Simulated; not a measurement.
# In3GaN4: normal modes, part 2 of 4

This session takes In3GaN4 and sets out to relax the cell and get the zone-centre phonons.

DFT LDA, scalar-relativistic, plane waves, PAW.

## 3. Rough relaxation on the coarse mesh

The input, input.yaml:

```yaml
crystal:
  lattice:
    - [3.4928801625, 0.0, 0.0]
    - [-1.7464400812, 3.0249229531, 0.0]
    - [0.0, 0.0, 11.354861]
  atoms:
    - { symbol: In, position: [0.0, 0.0, 0.749555] }
    - { symbol: In, position: [0.33333333, 0.66666667, 0.00844] }
    - { symbol: In, position: [0.33333333, 0.66666667, 0.490524] }
    - { symbol: Ga, position: [0.0, 0.0, 0.246741] }
    - { symbol: "N", position: [0.0, 0.0, 0.074718] }
    - { symbol: "N", position: [0.0, 0.0, 0.5581] }
    - { symbol: "N", position: [0.33333333, 0.66666667, 0.296412] }
    - { symbol: "N", position: [0.33333333, 0.66666667, 0.816308] }
basis:
  ecutwfc: 420
kpoints:
  mp_grid: { grid: [6, 6, 2] }
hamiltonian:
  xc: lda
scf:
  occupations: { method: gaussian, width: 0.1 }
output:
  forces: true
  stress: true
  eigenvalues: true
relax:
  adjacent_minimum: "off"
  f_tol: 0.05
  max_steps: 80
  cell: { stress_tol: 0.5 }
```

Started as:

```
$ dft run input.yaml --threads 2 --pin off --max-ram 5120MiB --backend cpu --events-out ev --progress --plain --runs-dir out
```

What it wrote:

```text
Warning: RAYON_NUM_THREADS=2 ignored (pool sized by the plan → 2); use --threads N
Engine: dft, x86_64-unknown-linux-gnu
Pseudopotentials: kind: paw
Pseudopotential: In, paw, valence charge 13, recommended cutoff 420 eV (normal), In.paw
Pseudopotential: Ga, paw, valence charge 13, recommended cutoff 420 eV (normal), Ga.paw
Pseudopotential: N, paw, valence charge 5, recommended cutoff 420 eV (normal), N.paw
Functional definition: SPW92
  exchange = slater_x
  correlation = pw_c
Crystal: 8 atoms, lattice volume = 119.972 Å³
Basis set: ecut = 420 eV, 2347 PW (Γ)
Bands: 44, of which v1, the nominal top of the filled ones, is band 36 counted from 1 (35 counted from 0)
Symmetry: 6 space group operations
Space group: P3m1 (ITA 156), of the structure as read, at distance tolerance 4.9e-5 Å
k-points: 14 of 72 (time reversal used)
Non-local potential: In, projectors of the file, l = 0: 2, l = 1: 2, l = 2: 2, l = 3: 2
Non-local potential: Ga, projectors of the file, l = 0: 2, l = 1: 2, l = 2: 3, l = 3: 1
Non-local potential: N, projectors of the file, l = 0: 2, l = 1: 2, l = 2: 1
PAW form: soft (Blöchl's): semilocal exchange-correlation on the pseudo side does not see the compensation charge
PAW frozen core: In, regenerated for the run's functional, and the local potential with it (the file was generated under x = pbe(κ = 0.804, μ = 0.2195149727645171), c = pbe(β = 0.06672455060314922))
PAW frozen core: Ga, regenerated for the run's functional, and the local potential with it (the file was generated under x = pbe(κ = 0.804, μ = 0.2195149727645171), c = pbe(β = 0.06672455060314922))
PAW frozen core: N, regenerated for the run's functional, and the local potential with it (the file was generated under x = pbe(κ = 0.804, μ = 0.2195149727645171), c = pbe(β = 0.06672455060314922))
PAW one-centre angular grid: In, 590 points (default); XC on 64 Gauss nodes
PAW one-centre angular grid: Ga, 590 points (default); XC on 64 Gauss nodes
PAW one-centre angular grid: N, 110 points (default); XC on 64 Gauss nodes
Initial density: superposition of atomic densities (neutral atoms: chi_scale 0, normalization atom), corrected by the library's trained network
Initial wavefunctions: pseudopotential atomic-orbital guess
Functional: x = slater, c = lda
SCF iter   1: F=—  HF=-21574.635531 eV  |F-HF|=—  |Δ(HF+E_count)|=         —  Δρ=1.60e-2  dr2=3.30e-1  ethr=1.77e-3  ⟨swp⟩=6.4  Hψ=2310  notcnv=0
preconditioner: auto → LDOS  [insulator: Δε(μ)=1.138 eV  Ē_g=14.783 eV  σ=0.100 eV  W_gap=0.62  n_scr=38 (ndim 8)  ℏωp=28.8 eV  f_vac=0.014  D(μ)=0.46/eV (n_scr^D=2)  ε∞_Penn≈4.8  β→1.0]
SCF iter   2: F=—  HF=-21574.754667 eV  |F-HF|=—  |Δ(HF+E_count)|=   1.19e-1  Δρ=2.52e-2  dr2=8.02e-1  ethr=4.59e-4  ⟨swp⟩=2.8  Hψ=1337  notcnv=0  defer=48  recentre
preconditioner: auto → Kerker (q_TF=auto, 2.506 Å⁻¹)  [metal: Δε(μ)=0.099 eV  Ē_g=14.842 eV  σ=0.100 eV  W_gap=0.49  n_scr=38 (ndim 8)  ℏωp=28.8 eV  f_vac=0.009  D(μ)=0.38/eV (n_scr^D=2)  β→0.5]
SCF iter   3: F=—  HF=-21574.545900 eV  |F-HF|=—  |Δ(HF+E_count)|=   2.09e-1  Δρ=2.18e-3  dr2=3.41e-3  ethr=4.59e-4  ⟨swp⟩=2.3  Hψ=1143  notcnv=0  defer=48
SCF iter   4: F=—  HF=-21574.544808 eV  |F-HF|=—  |Δ(HF+E_count)|=   1.09e-3  Δρ=5.69e-4  dr2=3.69e-4  ethr=4.74e-6  ⟨swp⟩=2.9  Hψ=1275  notcnv=0  defer=48
SCF iter   5: F=—  HF=-21574.544727 eV  |F-HF|=—  |Δ(HF+E_count)|=   8.09e-5  Δρ=1.65e-4  dr2=1.05e-4  ethr=5.13e-7  ⟨swp⟩=2.2  Hψ=830  notcnv=0  defer=48
SCF iter   6: F=—  HF=-21574.544714 eV  |F-HF|=—  |Δ(HF+E_count)|=   1.26e-5  Δρ=6.34e-5  dr2=4.67e-5  ethr=1.46e-7  ⟨swp⟩=2.1  Hψ=882  notcnv=0  defer=48
SCF iter   7: F=—  HF=-21574.544714 eV  |F-HF|=—  |Δ(HF+E_count)|=   3.10e-7  Δρ=4.90e-5  dr2=2.12e-5  ethr=6.48e-8  ⟨swp⟩=2.0  Hψ=642  notcnv=0  defer=48
SCF iter   8: F=—  HF=-21574.544710 eV  |F-HF|=—  |Δ(HF+E_count)|=   3.58e-6  Δρ=2.60e-5  dr2=5.53e-6  ethr=2.94e-8  ⟨swp⟩=2.1  Hψ=1003  notcnv=0  defer=48
SCF iter   9: F=—  HF=-21574.544709 eV  |F-HF|=—  |Δ(HF+E_count)|=   8.35e-7  Δρ=1.92e-5  dr2=1.82e-6  ethr=7.68e-9  ⟨swp⟩=2.0  Hψ=687  notcnv=0  defer=48
SCF iter  10: F=—  HF=-21574.544709 eV  |F-HF|=—  |Δ(HF+E_count)|=   2.02e-7  Δρ=1.62e-5  dr2=5.42e-7  ethr=2.53e-9  ⟨swp⟩=2.0  Hψ=718  notcnv=0  defer=48
SCF iter  11: F=—  HF=-21574.544709 eV  |F-HF|=—  |Δ(HF+E_count)|=   9.09e-8  Δρ=6.04e-6  dr2=1.29e-7  ethr=7.52e-10  ⟨swp⟩=2.0  Hψ=1048  notcnv=0  defer=48
SCF iter  12: F=-21574.544709 eV  HF=-21574.544709 eV  |F-HF|=2.20e-8  |Δ(HF+E_count)|=   1.69e-8  Δρ=3.11e-6  dr2=2.87e-8  ethr=1.39e-10  ⟨swp⟩=9.9  Hψ=2280  notcnv=0
SCF 1 converged in 12 iterations: F = -21574.544709 eV  dr2 = 2.87e-8
relax step   1: F+E_penalty+E_count = -21574.54470899 eV  Δ(F+E_penalty+E_count) = +0.000e0 eV  max|allowed force component| = 1.517e-1 eV/Å  Δτ_max = 0.0000 Å  P = -8.701 GPa  Ω = 119.972 Å³  (12 SCF iters, dr2 threshold 1.00e-7 eV, accepted)
Crystal: 8 atoms, lattice volume = 112.391 Å³
Basis set: ecut = 420 eV, 2161 PW (Γ)
Initial density: handed on by an earlier stage of this run
Initial wavefunctions: those handed on with the density
iter 1 solved again at ethr=2.61e-4 eV; its pass at ethr=3.10e-3 eV (dr2=1.88e-1 eV) is discarded
SCF iter   1: F=—  HF=-21574.823981 eV  |F-HF|=—  |Δ(HF+E_count)|=         —  Δρ=1.15e-2  dr2=1.85e-1  ethr=2.61e-4  ⟨swp⟩=1.0  Hψ=2983  notcnv=0
preconditioner: auto → Resta (q_TF=auto, 2.533 Å⁻¹)  ε∞=4.8  [insulator: Δε(μ)=0.221 eV  Ē_g=15.222 eV  σ=0.100 eV  W_gap=0.88  n_scr=38 (ndim 8)  ℏωp=29.7 eV  f_vac=0.003  D(μ)=0.13/eV (n_scr^D=0)  ε∞_Penn≈4.8]
SCF iter   2: F=—  HF=-21574.783296 eV  |F-HF|=—  |Δ(HF+E_count)|=   4.07e-2  Δρ=4.22e-3  dr2=3.07e-2  ethr=2.57e-4  ⟨swp⟩=2.0  Hψ=821  notcnv=0
SCF iter   3: F=—  HF=-21574.776124 eV  |F-HF|=—  |Δ(HF+E_count)|=   7.17e-3  Δρ=9.17e-4  dr2=9.61e-4  ethr=4.27e-5  ⟨swp⟩=2.0  Hψ=774  notcnv=0
SCF iter   4: F=—  HF=-21574.776072 eV  |F-HF|=—  |Δ(HF+E_count)|=   5.21e-5  Δρ=3.37e-4  dr2=9.68e-5  ethr=1.34e-6  ⟨swp⟩=2.1  Hψ=985  notcnv=0
SCF iter   5: F=—  HF=-21574.775987 eV  |F-HF|=—  |Δ(HF+E_count)|=   8.48e-5  Δρ=1.06e-4  dr2=1.43e-5  ethr=1.34e-7  ⟨swp⟩=2.0  Hψ=1113  notcnv=0
SCF iter   6: F=—  HF=-21574.775987 eV  |F-HF|=—  |Δ(HF+E_count)|=   7.91e-8  Δρ=2.82e-5  dr2=1.15e-6  ethr=1.98e-8  ⟨swp⟩=2.1  Hψ=1053  notcnv=0
SCF iter   7: F=-21574.775987 eV  HF=-21574.775987 eV  |F-HF|=1.10e-8  |Δ(HF+E_count)|=   9.18e-8  Δρ=5.28e-6  dr2=3.69e-8  ethr=1.11e-9  ⟨swp⟩=5.7  Hψ=2256  notcnv=0
SCF 2 converged in 7 iterations: F = -21574.775987 eV  dr2 = 3.69e-8
relax step   2: F+E_penalty+E_count = -21574.77598677 eV  Δ(F+E_penalty+E_count) = -2.313e-1 eV  max|allowed force component| = 3.282e-1 eV/Å  Δτ_max = 0.0130 Å  P = +0.273 GPa  Ω = 112.391 Å³  energy of the carried Pulay correction = +2.276e-2 eV  (7 SCF iters, dr2 threshold 8.00e-7 eV, accepted)
Crystal: 8 atoms, lattice volume = 112.557 Å³
Basis set: ecut = 420 eV, 2173 PW (Γ)
iter 1 solved again at ethr=3.04e-6 eV; its pass at ethr=3.10e-3 eV (dr2=2.19e-3 eV) is discarded
SCF iter   1: F=—  HF=-21574.781261 eV  |F-HF|=—  |Δ(HF+E_count)|=         —  Δρ=1.44e-3  dr2=2.41e-3  ethr=3.04e-6  ⟨swp⟩=2.3  Hψ=2840  notcnv=0
preconditioner: auto → Kerker (q_TF=auto, 2.533 Å⁻¹)  [metal: Δε(μ)=0.058 eV  Ē_g=15.201 eV  σ=0.100 eV  W_gap=0.30  n_scr=38 (ndim 8)  ℏωp=29.7 eV  f_vac=0.007  D(μ)=0.45/eV (n_scr^D=2)]
SCF iter   2: F=—  HF=-21574.780821 eV  |F-HF|=—  |Δ(HF+E_count)|=   4.40e-4  Δρ=6.58e-4  dr2=5.61e-4  ethr=3.04e-6  ⟨swp⟩=2.0  Hψ=708  notcnv=0
SCF iter   3: F=—  HF=-21574.780698 eV  |F-HF|=—  |Δ(HF+E_count)|=   1.23e-4  Δρ=2.67e-4  dr2=1.68e-4  ethr=7.79e-7  ⟨swp⟩=2.2  Hψ=760  notcnv=0
SCF iter   4: F=—  HF=-21574.780663 eV  |F-HF|=—  |Δ(HF+E_count)|=   3.54e-5  Δρ=7.47e-5  dr2=3.00e-5  ethr=2.33e-7  ⟨swp⟩=2.0  Hψ=846  notcnv=0
SCF iter   5: F=—  HF=-21574.780659 eV  |F-HF|=—  |Δ(HF+E_count)|=   3.45e-6  Δρ=5.42e-5  dr2=1.57e-5  ethr=4.16e-8  ⟨swp⟩=2.0  Hψ=871  notcnv=0
SCF iter   6: F=—  HF=-21574.780656 eV  |F-HF|=—  |Δ(HF+E_count)|=   2.97e-6  Δρ=2.67e-5  dr2=8.38e-6  ethr=2.18e-8  ⟨swp⟩=2.0  Hψ=768  notcnv=0
SCF iter   7: F=—  HF=-21574.780655 eV  |F-HF|=—  |Δ(HF+E_count)|=   1.11e-6  Δρ=1.98e-5  dr2=3.00e-6  ethr=1.16e-8  ⟨swp⟩=1.0  Hψ=616  notcnv=0
SCF iter   8: F=-21574.780654 eV  HF=-21574.780655 eV  |F-HF|=4.83e-7  |Δ(HF+E_count)|=   5.01e-7  Δρ=1.15e-5  dr2=5.77e-7  ethr=1.11e-9  ⟨swp⟩=3.1  Hψ=2142  notcnv=0
SCF 3 converged in 8 iterations: F = -21574.780654 eV  dr2 = 5.77e-7
relax step   3: F+E_penalty+E_count = -21574.78065403 eV  Δ(F+E_penalty+E_count) = -4.667e-3 eV  max|allowed force component| = 8.743e-2 eV/Å  Δτ_max = 0.0193 Å  P = -0.060 GPa  Ω = 112.557 Å³  energy of the carried Pulay correction = +2.224e-2 eV  (8 SCF iters, dr2 threshold 8.00e-7 eV, accepted)
Crystal: 8 atoms, lattice volume = 112.540 Å³
iter 1 solved again at ethr=1.51e-7 eV; its pass at ethr=3.10e-3 eV (dr2=1.09e-4 eV) is discarded
SCF iter   1: F=—  HF=-21574.781005 eV  |F-HF|=—  |Δ(HF+E_count)|=         —  Δρ=4.25e-4  dr2=1.15e-4  ethr=1.51e-7  ⟨swp⟩=2.0  Hψ=2475  notcnv=0
preconditioner: auto → Kerker (q_TF=auto, 2.533 Å⁻¹)  [metal: Δε(μ)=0.073 eV  Ē_g=15.203 eV  σ=0.100 eV  W_gap=0.37  n_scr=38 (ndim 8)  ℏωp=29.7 eV  f_vac=0.007  D(μ)=0.42/eV (n_scr^D=2)]
SCF iter   2: F=—  HF=-21574.780975 eV  |F-HF|=—  |Δ(HF+E_count)|=   2.99e-5  Δρ=1.98e-4  dr2=3.35e-5  ethr=1.51e-7  ⟨swp⟩=2.8  Hψ=1087  notcnv=0
SCF iter   3: F=—  HF=-21574.780968 eV  |F-HF|=—  |Δ(HF+E_count)|=   7.64e-6  Δρ=6.34e-5  dr2=1.26e-5  ethr=4.65e-8  ⟨swp⟩=3.0  Hψ=1127  notcnv=0
SCF iter   4: F=—  HF=-21574.780966 eV  |F-HF|=—  |Δ(HF+E_count)|=   1.91e-6  Δρ=2.83e-5  dr2=8.48e-6  ethr=1.76e-8  ⟨swp⟩=2.6  Hψ=962  notcnv=0
SCF iter   5: F=—  HF=-21574.780964 eV  |F-HF|=—  |Δ(HF+E_count)|=   1.29e-6  Δρ=2.05e-5  dr2=3.50e-6  ethr=1.18e-8  ⟨swp⟩=2.0  Hψ=673  notcnv=0
SCF iter   6: F=—  HF=-21574.780964 eV  |F-HF|=—  |Δ(HF+E_count)|=   5.38e-7  Δρ=1.13e-5  dr2=1.27e-6  ethr=4.87e-9  ⟨swp⟩=2.1  Hψ=985  notcnv=0
SCF iter   7: F=-21574.780963 eV  HF=-21574.780964 eV  |F-HF|=3.46e-7  |Δ(HF+E_count)|=   2.17e-7  Δρ=7.31e-6  dr2=3.59e-7  ethr=6.63e-10  ⟨swp⟩=3.0  Hψ=2175  notcnv=0
SCF 4 converged in 7 iterations: F = -21574.780963 eV  dr2 = 3.59e-7
relax step   4: F+E_penalty+E_count = -21574.78096329 eV  Δ(F+E_penalty+E_count) = -3.093e-4 eV  max|allowed force component| = 1.708e-2 eV/Å  Δτ_max = 0.0037 Å  P = -0.016 GPa  Ω = 112.540 Å³  energy of the carried Pulay correction = +2.229e-2 eV  (7 SCF iters, dr2 threshold 4.78e-7 eV, accepted)
Initial wavefunctions: pseudopotential atomic-orbital guess (no wavefunctions were taken with the density)
iter 1 solved again at ethr=4.33e-8 eV; its pass at ethr=3.10e-3 eV (dr2=3.12e-5 eV) is discarded
SCF iter   1: F=—  HF=-21574.763208 eV  |F-HF|=—  |Δ(HF+E_count)|=         —  Δρ=3.30e-4  dr2=2.00e-5  ethr=4.33e-8  ⟨swp⟩=3.3  Hψ=4099  notcnv=0
preconditioner: auto → Kerker (q_TF=auto, 2.533 Å⁻¹)  [metal: Δε(μ)=0.071 eV  Ē_g=15.204 eV  σ=0.100 eV  W_gap=0.36  n_scr=38 (ndim 8)  ℏωp=29.7 eV  f_vac=0.008  D(μ)=0.42/eV (n_scr^D=2)]
SCF iter   2: F=—  HF=-21574.763212 eV  |F-HF|=—  |Δ(HF+E_count)|=   4.11e-6  Δρ=1.67e-4  dr2=5.01e-6  ethr=2.77e-8  ⟨swp⟩=2.0  Hψ=1066  notcnv=0
SCF iter   3: F=—  HF=-21574.763211 eV  |F-HF|=—  |Δ(HF+E_count)|=   4.65e-7  Δρ=4.83e-5  dr2=5.56e-7  ethr=6.96e-9  ⟨swp⟩=2.0  Hψ=672  notcnv=0
SCF iter   4: F=—  HF=-21574.763211 eV  |F-HF|=—  |Δ(HF+E_count)|=   8.07e-8  Δρ=7.95e-6  dr2=1.48e-7  ethr=7.73e-10  ⟨swp⟩=2.0  Hψ=1054  notcnv=0
SCF iter   5: F=—  HF=-21574.763211 eV  |F-HF|=—  |Δ(HF+E_count)|=   4.22e-8  Δρ=2.71e-6  dr2=8.55e-8  ethr=2.06e-10  ⟨swp⟩=2.0  Hψ=895  notcnv=0
SCF iter   6: F=—  HF=-21574.763211 eV  |F-HF|=—  |Δ(HF+E_count)|=   1.02e-8  Δρ=1.37e-6  dr2=3.41e-8  ethr=1.19e-10  ⟨swp⟩=2.0  Hψ=638  notcnv=0
SCF iter   7: F=-21574.763211 eV  HF=-21574.763211 eV  |F-HF|=5.24e-9  |Δ(HF+E_count)|=   5.08e-9  Δρ=1.32e-6  dr2=6.08e-9  ethr=1.11e-11  ⟨swp⟩=3.1  Hψ=1970  notcnv=0
SCF 5 converged in 7 iterations: F = -21574.763211 eV  dr2 = 6.08e-9
relax step   5: F+E_penalty+E_count = -21574.76321121 eV  Δ(F+E_penalty+E_count) = +1.775e-2 eV  max|allowed force component| = 1.691e-2 eV/Å  Δτ_max = 0.0000 Å  P = -0.219 GPa  Ω = 112.540 Å³  stress off target by 2.79e-1 GPa  SCF on the basis re-selected at this cell (its energy is not comparable with the rows above)  (7 SCF iters)
basis re-selected at this cell: Δ(F+E_penalty+E_count) = +1.775e-2 eV, ΔP = -0.202 GPa vs the last step (what re-selecting the basis moved, of the pressure what is left beyond the Pulay correction that the steps carried, after the strain that the cell walked since its last selection, with what the two solves' SCF thresholds leave and, on support functions, any second-order correction that the steps lacked; it is no measure of the basis error at this ecutwfc). The dense FFT grid was sized anew with the basis: this SCF ran on 24×24×75 points, the steps before it on 24×24×80, so part of this shift can come from that change (see relax.cell in the input reference). This SCF's stress stands 2.79e-1 GPa from its target on what of the cell is left free (relax.cell.stress_tol is 5.00e-1 GPa) and its largest allowed force component is 1.69e-2 eV/Å (relax.f_tol is 5.00e-2 eV/Å): within both
SCF converged after 7 iterations
Free energy (F): -21574.763211 eV
Harris-Foulkes:  -21574.763211 eV  (|F-HF|=5.24e-9)
Internal energy: -21574.761102 eV  (E = F + TS)
E sigma→0 (E₀):  -21574.762157 eV
Entropy (-TS):   -0.002109 eV (-0.264 meV/atom)
Fermi energy:    9.781237 eV
--- Per-component energies (eV) ---
  E_band       = -9.649472
  E_kinetic    = 1371.504748
  E_local      = -5779.803599  (includes V_loc(G=0)·N_el)
  E_nonlocal   = 1735.958659
  E_hartree    = 2375.403597
  E_xc         = -943.786027
  E_vxc        = -662.065409  (∫ρ·V_xc dr)
  E_paw        = -14445.088617  (= ΣΔE_a)
  E_vpaw       = -1426.049443  (= ΣTr[D̂ρ^β])
  E_aug_tail   = 0.000291  (compensation charges beyond the density's cutoff)
  E_ewald      = -5891.852420
  E_core_change = 2.902265  (= ΣΔE_core)
  E_smearing   = -0.002109  (= −TS)
  E_closure    = -0.000000  (closes the sum)
  Σ components = -21574.763211   (vs F -21574.763211, Δ=0.00e0)
--- Forces (eV/Å), atoms counted from 1 ---
  atom   1  In    -0.00000000     0.00000000    -0.00705578
  atom   2  In     0.00000000    -0.00000000    -0.00760945
  atom   3  In     0.00000000    -0.00000000    -0.01691238
  atom   4  Ga    -0.00000000     0.00000000    -0.00784800
  atom   5  N      0.00000000     0.00000000     0.01130429
  atom   6  N      0.00000000     0.00000000     0.00472582
  atom   7  N      0.00000000    -0.00000000     0.01490288
  atom   8  N      0.00000000    -0.00000000     0.00850078
  max |Σ_I F_I| component: 8.17e-6 eV/Å
--- Stress (GPa, compression-positive) ---
       -0.188678       0.000000       0.000000
        0.000000      -0.188678      -0.000000
        0.000000      -0.000000      -0.278873
  P = ⅓ Tr σ = -0.2187 GPa (-2.187 kbar)
--- Band table (eV; the first three rows and the last of 14) ---
  k-point 0: bands = ["-5.4692", "-5.2652", "-5.2154", "-5.1584", "-4.1589", "-4.1589", "-4.0182", "-4.0182", "-3.9230", "-3.7162", "-3.7162", "-3.6563", "-3.6563", "-3.6034", "-3.6034", "-3.3247", "-3.3247", "-3.2486", "-3.2486", "-3.2300", "-3.1802", "-3.1802", "-3.0761", "-1.6559", "3.2413", "5.8531", "6.1414", "8.4258", "8.4258", "9.1351", "9.1351", "9.3014", "9.3014", "9.4908", "9.7200", "9.7200", "9.7914", "12.1030", "12.4441", "12.8578", "16.3738", "16.5445", "17.6966", "18.2551"]
  k-point 1: bands = ["-5.4594", "-5.2461", "-5.2265", "-5.1741", "-4.1589", "-4.1589", "-4.0183", "-4.0183", "-3.8670", "-3.7154", "-3.7154", "-3.6573", "-3.6573", "-3.6175", "-3.6030", "-3.6030", "-3.3259", "-3.3259", "-3.2474", "-3.2474", "-3.1803", "-3.1803", "-2.3042", "-2.1627", "4.0994", "4.2016", "7.7308", "8.0889", "8.4422", "8.4422", "9.0147", "9.0147", "9.4770", "9.4770", "9.6465", "9.6465", "11.0897", "11.2554", "12.4942", "13.0002", "16.1616", "17.0310", "17.8745", "18.2473"]
  k-point 2: bands = ["-5.4167", "-5.2518", "-5.1974", "-5.1327", "-4.1302", "-4.1053", "-4.0230", "-4.0158", "-3.8822", "-3.6487", "-3.6457", "-3.5893", "-3.5813", "-3.5225", "-3.5107", "-3.3871", "-3.3331", "-3.3272", "-3.2552", "-3.2502", "-3.1773", "-2.8896", "-2.7366", "-1.4428", "3.5679", "5.6171", "6.0396", "7.0767", "7.8329", "8.0161", "8.1842", "8.3290", "8.7746", "8.9656", "9.2977", "9.4929", "11.4578", "12.9438", "13.2855", "13.8931", "16.2454", "16.4754", "16.8141", "17.5523"]
  k-point 13: bands = ["-5.4143", "-5.3012", "-5.2572", "-5.0493", "-4.1033", "-4.0495", "-4.0114", "-3.9849", "-3.6559", "-3.5977", "-3.4879", "-3.4793", "-3.4026", "-3.3926", "-3.3642", "-3.3339", "-3.2774", "-3.2752", "-3.2720", "-3.2561", "-1.8894", "-1.1036", "-0.9212", "-0.8714", "3.8352", "4.4185", "4.5512", "4.5860", "5.0469", "5.4030", "6.8506", "6.9637", "7.4399", "7.5544", "7.5896", "7.9053", "14.6978", "15.0247", "15.1657", "15.4082", "15.5093", "15.8977", "16.3447", "16.6331"]
--- Relaxed structure (4 steps of the walk, 4 accepted, 1 SCFs on fresh bases) ---
  F+E_penalty+E_count = -21574.76321121 eV   max|allowed force component| = 1.691e-2 eV/Å   (the final SCF, on the basis selected at the relaxed cell)
  cell:  # Å, volume = 112.5401 Å³
    - [3.4147717435111824, -2.8222020781666082e-11, -1.1694035714966063e-17]
    - [-1.7073858717311503, 2.9572790780200746, 5.595481264460448e-18]
    - [-3.801566154432769e-17, -9.442101810585716e-19, 11.144316275696564]
  atoms:
    - { symbol: In, position: [-1.8617798804644598e-17, -9.25185860747578e-18, 0.7492389120169852] }
    - { symbol: In, position: [0.3333333333333333, 0.6666666666666666, 0.00858000282302602] }
    - { symbol: In, position: [0.3333333333333333, 0.6666666666666666, 0.489712670046459] }
    - { symbol: Ga, position: [-1.8449162096623596e-17, -9.251858607474171e-18, 0.24689215603435233] }
    - { symbol: N, position: [-1.8299786105376757e-17, -9.251858607472744e-18, 0.07528303412215098] }
    - { symbol: N, position: [-1.8573712813326054e-17, -9.251858607475358e-18, 0.5579060616719151] }
    - { symbol: N, position: [0.3333333333333333, 0.6666666666666666, 0.2960057728088894] }
    - { symbol: N, position: [0.3333333333333333, 0.6666666666666666, 0.8171793904762221] }
```

It took 22 s on 2 threads of Intel Xeon Platinum 8259CL at 2.50GHz (Skylake/Cascade Lake), shared host; peak memory 0.46 GiB.

Step by step:

```
step  E - E(step 1) (eV/cell)  largest force component (eV/Å)  pressure (GPa)  volume (Å³)
   1                   0.0000                          0.1517           -8.70       119.97
   2                  -0.2313                          0.3282            0.27       112.39
   3                  -0.2359                          0.0874           -0.06       112.56
   4                  -0.2363                          0.0171           -0.02       112.54
   5                  -0.2185                          0.0169           -0.22       112.54
```

Step 1 is the start. Step 5 repeats the geometry before it on a plane-wave basis chosen anew for that cell, so its energy need not be comparable with the rows above.

|  | before | after | change |
| --- | --- | --- | --- |
| a (Å) | 3.493 | 3.415 | -2.2 % |
| b (Å) | 3.493 | 3.415 | -2.2 % |
| c (Å) | 11.355 | 11.144 | -1.9 % |
| volume (Å³/atom) | 15.00 | 14.07 | -6.2 % |
| shortest distance (Å) | 1.953 | 1.912 | -2.1 % |
| space group (0.01 Å) | P3m1 | P3m1 | same |

The run keeps the 6 symmetry operations of the start, so it could not have lowered the symmetry.

[end of part 2 of 4]
